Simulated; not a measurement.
**SrCu2Sb2 (P4/nmm): from the first guess to the electronic structure**

What volume does SrCu2Sb2 (P4/nmm) take, and is it a metal or an insulator at this level? The pressure is brought towards zero step by step, and the electronic structure follows.

Program: an electronic-structure code. Level of theory: DFT r²SCAN, scalar-relativistic, plane waves, PAW (the target; the first runs use scalar-relativistic PBE). These are calculated values, not measurements.

**Experimental background.**

“Crystal Growth and Physical Properties of SrCu2As2, SrCu2Sb2 and BaCu2Sb2”, 2011, arxiv:1112.2722 reports, for a powder of SrCu2Sb2 at 300 K: lattice constant a 4.5162 ± 0.0002 Å; lattice constant c 10.9008 ± 0.0005 Å.

The runs below are set against these values where they give the same quantity.

**1. Starting point**

Symmetry: P4/nmm, No. 129, tetragonal system. Conventional cell: a = 4.566 Å, b = 4.566 Å, c = 10.759 Å, α = 90.00°, β = 90.00°, γ = 90.00°. Sr (site symmetry 4mm) is surrounded by 8 Cu at 3.42 to 3.52 Å and 9 Sb at 3.43 to 3.93 Å. Around Cu (site symmetry 4mm) lie 5 Sb at 2.57 to 2.69 Å. Cu (site symmetry -4m2) is surrounded by 4 Sb at 2.67 Å. Sb (site symmetry 4mm) is surrounded by 5 Cu at 2.57 to 2.67 Å. Sb (site symmetry -4m2) is surrounded by 4 Cu at 2.69 Å.

Structure file:

```
Sr Cu Sb
1.0
     4.56626    0.00000    0.00000
     0.00000    4.56626    0.00000
     0.00000    0.00000   10.75939
Sr Cu Sb
2 4 4
Cartesian
  2.2831 0.0000 2.5458
  0.0000 2.2831 8.2136
  2.2831 0.0000 6.8098
  0.0000 0.0000 0.0000
  0.0000 2.2831 3.9496
  2.2831 2.2831 0.0000
  0.0000 2.2831 1.3830
  2.2831 2.2831 5.3797
  0.0000 0.0000 5.3797
  2.2831 0.0000 9.3764
```

**2. Relaxing cell and atoms (PBE, 4×4×2 mesh)**

input.yaml reads:

```yaml
crystal:
  lattice:
    - [4.56626323, 0.0, 0.0]
    - [0.0, 4.56626323, 0.0]
    - [0.0, 0.0, 10.75939482]
  atoms:
    - { symbol: Sr, position: [0.5, 0.0, 0.23660942] }
    - { symbol: Sr, position: [0.0, 0.5, 0.76339058] }
    - { symbol: Cu, position: [0.5, 0.0, 0.63291326] }
    - { symbol: Cu, position: [0.0, 0.0, 0.0] }
    - { symbol: Cu, position: [0.0, 0.5, 0.36708674] }
    - { symbol: Cu, position: [0.5, 0.5, 0.0] }
    - { symbol: Sb, position: [0.0, 0.5, 0.1285345] }
    - { symbol: Sb, position: [0.5, 0.5, 0.5] }
    - { symbol: Sb, position: [0.0, 0.0, 0.5] }
    - { symbol: Sb, position: [0.5, 0.0, 0.8714655] }
basis:
  ecutwfc: 420
  ecutrho_ratio: 4
kpoints:
  mp_grid: { grid: [4, 4, 2] }
hamiltonian:
  xc: pbe
scf:
  occupations: { method: gaussian, width: 0.05 }
output:
  forces: true
  stress: true
  eigenvalues: true
relax:
  f_tol: 0.03
  max_steps: 60
  cell: { stress_tol: 0.3 }
```

Command:

```bash
$ dft run input.yaml --threads 4 --pin off --max-ram 10240MiB --backend cpu --events-out ev --progress --plain --runs-dir out
```

Log:

```text
Warning: RAYON_NUM_THREADS=4 ignored (pool sized by the plan → 4); use --threads N
Engine: dft, aarch64-unknown-linux-gnu
Pseudopotentials: kind: paw
Pseudopotential: Sr, paw, valence charge 10, recommended cutoff 420 eV (normal), Sr.paw
Pseudopotential: Cu, paw, valence charge 19, recommended cutoff 420 eV (normal), Cu.paw
Pseudopotential: Sb, paw, valence charge 15, recommended cutoff 420 eV (normal), Sb.paw
Functional definition: PBE
  parameter kappa = 0.804
  parameter beta = 0.06672455060314922
  exchange = pbe_x(kappa = kappa, mu = beta*pi^2/3)
  correlation = pbe_c(beta = beta)
Crystal: 10 atoms, lattice volume = 224.342 Å³
Basis set: ecut = 420 eV, 4387 PW (Γ), exchange–correlation on 64×64×144 points (8 copies of the dense FFT grid, shifted against one another)
Bands: 94, of which v1, the nominal top of the filled ones, is band 78 counted from 1 (77 counted from 0)
Symmetry: 16 space group operations
Space group: P4/nmm (ITA 129), of the structure as read, at distance tolerance 6.1e-5 Å
k-points: 12 of 32
Non-local potential: Sr, projectors of the file, l = 0: 3, l = 1: 2, l = 2: 2
Non-local potential: Cu, projectors of the file, l = 0: 3, l = 1: 2, l = 2: 3, l = 3: 1
Non-local potential: Sb, projectors of the file, l = 0: 2, l = 1: 2, l = 2: 2, l = 3: 2
PAW form: soft (Blöchl's): semilocal exchange-correlation on the pseudo side does not see the compensation charge
PAW one-centre angular grid: Sr, 110 points (default); XC on 64 Gauss nodes
PAW one-centre angular grid: Cu, 590 points (default); XC on 64 Gauss nodes
PAW one-centre angular grid: Sb, 590 points (default); XC on 64 Gauss nodes
Initial density: superposition of atomic densities (neutral atoms: chi_scale 0, normalization atom), corrected by the library's trained network
Initial wavefunctions: pseudopotential atomic-orbital guess
Functional: x = pbe(κ = 0.804, μ = 0.2195149727645171), c = pbe(β = 0.06672455060314922)
SCF iter   1: F=—  HF=-59531.460617 eV  |F-HF|=—  |Δ(HF+E_count)|=         —  Δρ=2.63e-3  dr2=1.08e-1  ethr=1.77e-3  ⟨swp⟩=8.0  Hψ=4977  notcnv=0  defer=30
preconditioner: auto → Resta (q_TF=auto, 2.568 Å⁻¹)  ε∞=6.8  [insulator: Δε(μ)=0.099 eV  Ē_g=9.206 eV  σ=0.050 eV  W_gap=0.67  n_scr=56 (ndim 8)  ℏωp=22.2 eV  f_vac=0.001  D(μ)=3.05/eV (n_scr^D=16)  ε∞_Penn≈6.8]
SCF iter   2: F=—  HF=-59531.458798 eV  |F-HF|=—  |Δ(HF+E_count)|=   1.82e-3  Δρ=1.47e-3  dr2=2.08e-2  ethr=6.92e-5  ⟨swp⟩=2.0  Hψ=1530  notcnv=0  defer=56
SCF iter   3: F=—  HF=-59531.457393 eV  |F-HF|=—  |Δ(HF+E_count)|=   1.40e-3  Δρ=1.29e-3  dr2=2.28e-3  ethr=1.33e-5  ⟨swp⟩=2.0  Hψ=1414  notcnv=0  defer=56
SCF iter   4: F=—  HF=-59531.456902 eV  |F-HF|=—  |Δ(HF+E_count)|=   4.92e-4  Δρ=2.86e-4  dr2=2.73e-4  ethr=1.46e-6  ⟨swp⟩=2.6  Hψ=1897  notcnv=0  defer=56
SCF iter   5: F=—  HF=-59531.456903 eV  |F-HF|=—  |Δ(HF+E_count)|=   1.10e-6  Δρ=1.20e-4  dr2=6.08e-5  ethr=1.75e-7  ⟨swp⟩=2.0  Hψ=1260  notcnv=0  defer=56
SCF iter   6: F=—  HF=-59531.457075 eV  |F-HF|=—  |Δ(HF+E_count)|=   1.72e-4  Δρ=6.71e-5  dr2=7.21e-6  ethr=3.90e-8  ⟨swp⟩=2.0  Hψ=1435  notcnv=0  defer=59
SCF iter   7: F=—  HF=-59531.457075 eV  |F-HF|=—  |Δ(HF+E_count)|=   1.27e-7  Δρ=2.99e-5  dr2=1.46e-6  ethr=4.62e-9  ⟨swp⟩=2.0  Hψ=1915  notcnv=0  defer=63
SCF iter   8: F=—  HF=-59531.457075 eV  |F-HF|=—  |Δ(HF+E_count)|=   9.02e-8  Δρ=8.53e-6  dr2=2.01e-7  ethr=9.35e-10  ⟨swp⟩=2.0  Hψ=1346  notcnv=0  defer=63
SCF iter   9: F=-59531.457075 eV  HF=-59531.457075 eV  |F-HF|=1.93e-8  |Δ(HF+E_count)|=   3.43e-8  Δρ=3.61e-6  dr2=3.56e-8  ethr=6.41e-11  ⟨swp⟩=11.5  Hψ=5076  notcnv=0
SCF 1 converged in 9 iterations: F = -59531.457075 eV  dr2 = 3.56e-8
relax step   1: F+E_penalty+E_count = -59531.45707495 eV  Δ(F+E_penalty+E_count) = +0.000e0 eV  max|allowed force component| = 8.294e-2 eV/Å  Δτ_max = 0.0000 Å  P = +1.370 GPa  Ω = 224.342 Å³  (9 SCF iters, dr2 threshold 1.00e-7 eV, accepted)
[... 15 lines left out ...]
relax step   2: F+E_penalty+E_count = -59531.48955737 eV  Δ(F+E_penalty+E_count) = -3.248e-2 eV  max|allowed force component| = 1.282e-2 eV/Å  Δτ_max = 0.0286 Å  P = -0.248 GPa  Ω = 230.009 Å³  energy of the carried Pulay correction = -1.627e-3 eV  (8 SCF iters, dr2 threshold 1.00e-6 eV, accepted)
[... 12 lines left out ...]
relax step   3: F+E_penalty+E_count = -59531.49407709 eV  Δ(F+E_penalty+E_count) = -4.520e-3 eV  max|allowed force component| = 2.508e-2 eV/Å  Δτ_max = 0.0067 Å  P = +0.007 GPa  Ω = 228.958 Å³  energy of the carried Pulay correction = -1.328e-3 eV  (7 SCF iters, dr2 threshold 3.63e-7 eV, accepted)
[... 13 lines left out ...]
relax step   4: F+E_penalty+E_count = -59531.49536554 eV  Δ(F+E_penalty+E_count) = -1.288e-3 eV  max|allowed force component| = 2.512e-2 eV/Å  Δτ_max = 0.0000 Å  P = +0.000 GPa  Ω = 228.958 Å³  stress off target by 1.30e-1 GPa  SCF on the basis re-selected at this cell (its energy is not comparable with the rows above)  (6 SCF iters)
basis re-selected at this cell: Δ(F+E_penalty+E_count) = -1.288e-3 eV, ΔP = -0.007 GPa vs the last step (what re-selecting the basis moved, of the pressure what is left beyond the Pulay correction that the steps carried, after the strain that the cell walked since its last selection, with what the two solves' SCF thresholds leave and, on support functions, any second-order correction that the steps lacked; it is no measure of the basis error at this ecutwfc). The dense FFT grid was sized anew with the basis: this SCF ran on 32×32×75 points, the steps before it on 32×32×72, so part of this shift can come from that change (see relax.cell in the input reference). This SCF's stress stands 1.30e-1 GPa from its target on what of the cell is left free (relax.cell.stress_tol is 3.00e-1 GPa) and its largest allowed force component is 2.51e-2 eV/Å (relax.f_tol is 3.00e-2 eV/Å): within both
SCF converged after 6 iterations
Free energy (F): -59531.495366 eV
Harris-Foulkes:  -59531.495366 eV  (|F-HF|=2.11e-10)
Internal energy: -59531.491591 eV  (E = F + TS)
E sigma→0 (E₀):  -59531.493478 eV
Entropy (-TS):   -0.003774 eV (-0.377 meV/atom)
Fermi energy:    11.606055 eV
--- Per-component energies (eV) ---
  E_band       = -2559.746940
  E_kinetic    = 2521.462232
  E_local      = -29816.115836  (includes V_loc(G=0)·N_el)
  E_nonlocal   = 3432.231625
  E_hartree    = 13189.770977
  E_xc         = -1257.841280
  E_vxc        = -1170.708093  (∫ρ·V_xc dr)
  E_paw        = -30363.771485  (= ΣΔE_a)
  E_vpaw       = -3906.162516  (= ΣTr[D̂ρ^β])
  E_aug_tail   = 0.001143  (compensation charges beyond the density's cutoff)
  E_ewald      = -17237.228968
  E_smearing   = -0.003774  (= −TS)
  E_closure    = 0.000000  (closes the sum)
  Σ components = -59531.495366   (vs F -59531.495366, Δ=0.00e0)
--- Forces (eV/Å), atoms counted from 1 ---
  atom   1  Sr    -0.00000000    -0.00000000     0.02442040
  atom   2  Sr     0.00000000     0.00000000    -0.02442040
  atom   3  Cu    -0.00000000    -0.00000000     0.02511780
  atom   4  Cu     0.00000000     0.00000000     0.00000000
  atom   5  Cu     0.00000000     0.00000000    -0.02511780
  atom   6  Cu    -0.00000000    -0.00000000    -0.00000000
  atom   7  Sb    -0.00000000    -0.00000000     0.00423489
  atom   8  Sb     0.00000000     0.00000000     0.00000000
  atom   9  Sb    -0.00000000    -0.00000000    -0.00000000
  atom  10  Sb     0.00000000     0.00000000    -0.00423489
  max |Σ_I F_I| component: 6.07e-18 eV/Å
--- Stress (GPa, compression-positive) ---
       -0.064382       0.000000       0.000000
        0.000000      -0.064382      -0.000000
        0.000000      -0.000000       0.130256
  P = ⅓ Tr σ = 0.0005 GPa (0.005 kbar)
--- Band table (eV; the first three rows and the last of 12) ---
  k-point 0: bands = ["-101.4358", "-101.4357", "-101.0492", "-101.0490", "-58.8153", "-58.8153", "-58.8153", "-58.8153", "-58.8148", "-58.8148", "-58.4665", "-58.4661", "-58.4194", "-58.4194", "-58.4167", "-58.4167", "-24.1737", "-24.1736", "-17.8680", "-17.8254", "-17.7531", "-17.7032", "-17.7032", "-17.6949", "-17.6790", "-17.6706", "-17.6706", "-17.6147", "-17.1070", "-17.1052", "-17.1032", "-17.1027", "-17.1027", "-17.1026", "-17.1011", "-17.1009", "-17.0994", "-17.0994", "-6.2639", "-6.2429", "-6.1782", "-6.1782", "-6.1770", "-6.1770", "-0.4763", "1.0299", "2.0116", "4.1067", "6.0705", "6.6305", "6.8347", "6.8347", "7.5745", "7.8012", "7.9141", "7.9141", "8.2716", "8.2716", "8.3170", "8.3170", "8.3495", "8.3949", "8.4192", "8.4192", "8.6968", "8.7251", "8.9628", "8.9726", "9.0039", "9.1736", "9.1736", "9.2461", "9.6881", "9.6881", "11.5268", "11.6413", "11.7256", "11.8731", "11.8731", "12.1654", "12.9007", "13.5974", "13.6007", "13.6151", "13.6151", "14.1336", "14.1336", "14.9373", "15.2781", "15.3105", "15.5343", "15.6889", "15.6889", "15.7153"]
[... 3 lines left out ...]
--- Relaxed structure (3 steps of the walk, 3 accepted, 1 SCFs on fresh bases) ---
  F+E_penalty+E_count = -59531.49536554 eV   max|allowed force component| = 2.512e-2 eV/Å   (the final SCF, on the basis selected at the relaxed cell)
  cell:  # Å, volume = 228.9584 Å³
    - [4.558983106584206, 4.884708244842724e-34, -1.8317655918160214e-34]
    - [-9.045756008968007e-35, 4.558983106584206, 1.1759482811658407e-34]
    - [-4.316152667361566e-34, 2.770863440775326e-34, 11.015917829656981]
  atoms:
    - { symbol: Sr, position: [0.5, 1.713455840142871e-36, 0.23374047533006603] }
    - { symbol: Sr, position: [-9.980880268832217e-35, 0.5, 0.7662595246699337] }
    - { symbol: Cu, position: [0.5, 1.713455840142879e-36, 0.6358300378712204] }
    - { symbol: Cu, position: [-8.827263173382183e-34, -3.558715975681346e-36, -3.9379964659126784e-34] }
    - { symbol: Cu, position: [1.3078610721367437e-33, 0.5, 0.3641699621287794] }
    - { symbol: Cu, position: [0.5, 0.5, 1.9689982329563392e-34] }
    - { symbol: Sb, position: [1.5998075864380103e-33, 0.5, 0.12914255524182608] }
    - { symbol: Sb, position: [0.5, 0.5, 0.49999999999999994] }
    - { symbol: Sb, position: [-1.945727959703776e-33, 1.7134558401428737e-36, 0.49999999999999994] }
    - { symbol: Sb, position: [0.5, -9.226300677692418e-37, 0.8708574447581738] }
```

Run time: 20 s. Hardware: 4 threads of Arm Neoverse V1, shared host; peak memory 0.87 GiB.

The steps of the relaxation:

```
step  energy from step 1 (meV/atom)  largest force component (eV/Å)  pressure (GPa)  volume (Å³/atom)
   1                            0.0                           0.083            1.37            22.434
   2                           -3.2                           0.013           -0.25            23.001
   3                           -3.7                           0.025            0.01            22.896
   4                           -3.8                           0.025            0.00            22.896
```

Step 1 is the start. Step 4 repeats the geometry before it on a plane-wave basis chosen anew for the final cell, which shifts the energy by -0.1 meV/atom. The run keeps the 16 symmetry operations that it found, so it can't reach a distortion that breaks them.

This gives: volume 22.896 Å³/atom, pressure 0.00 GPa, metallic.

[end of part 1 of 3]
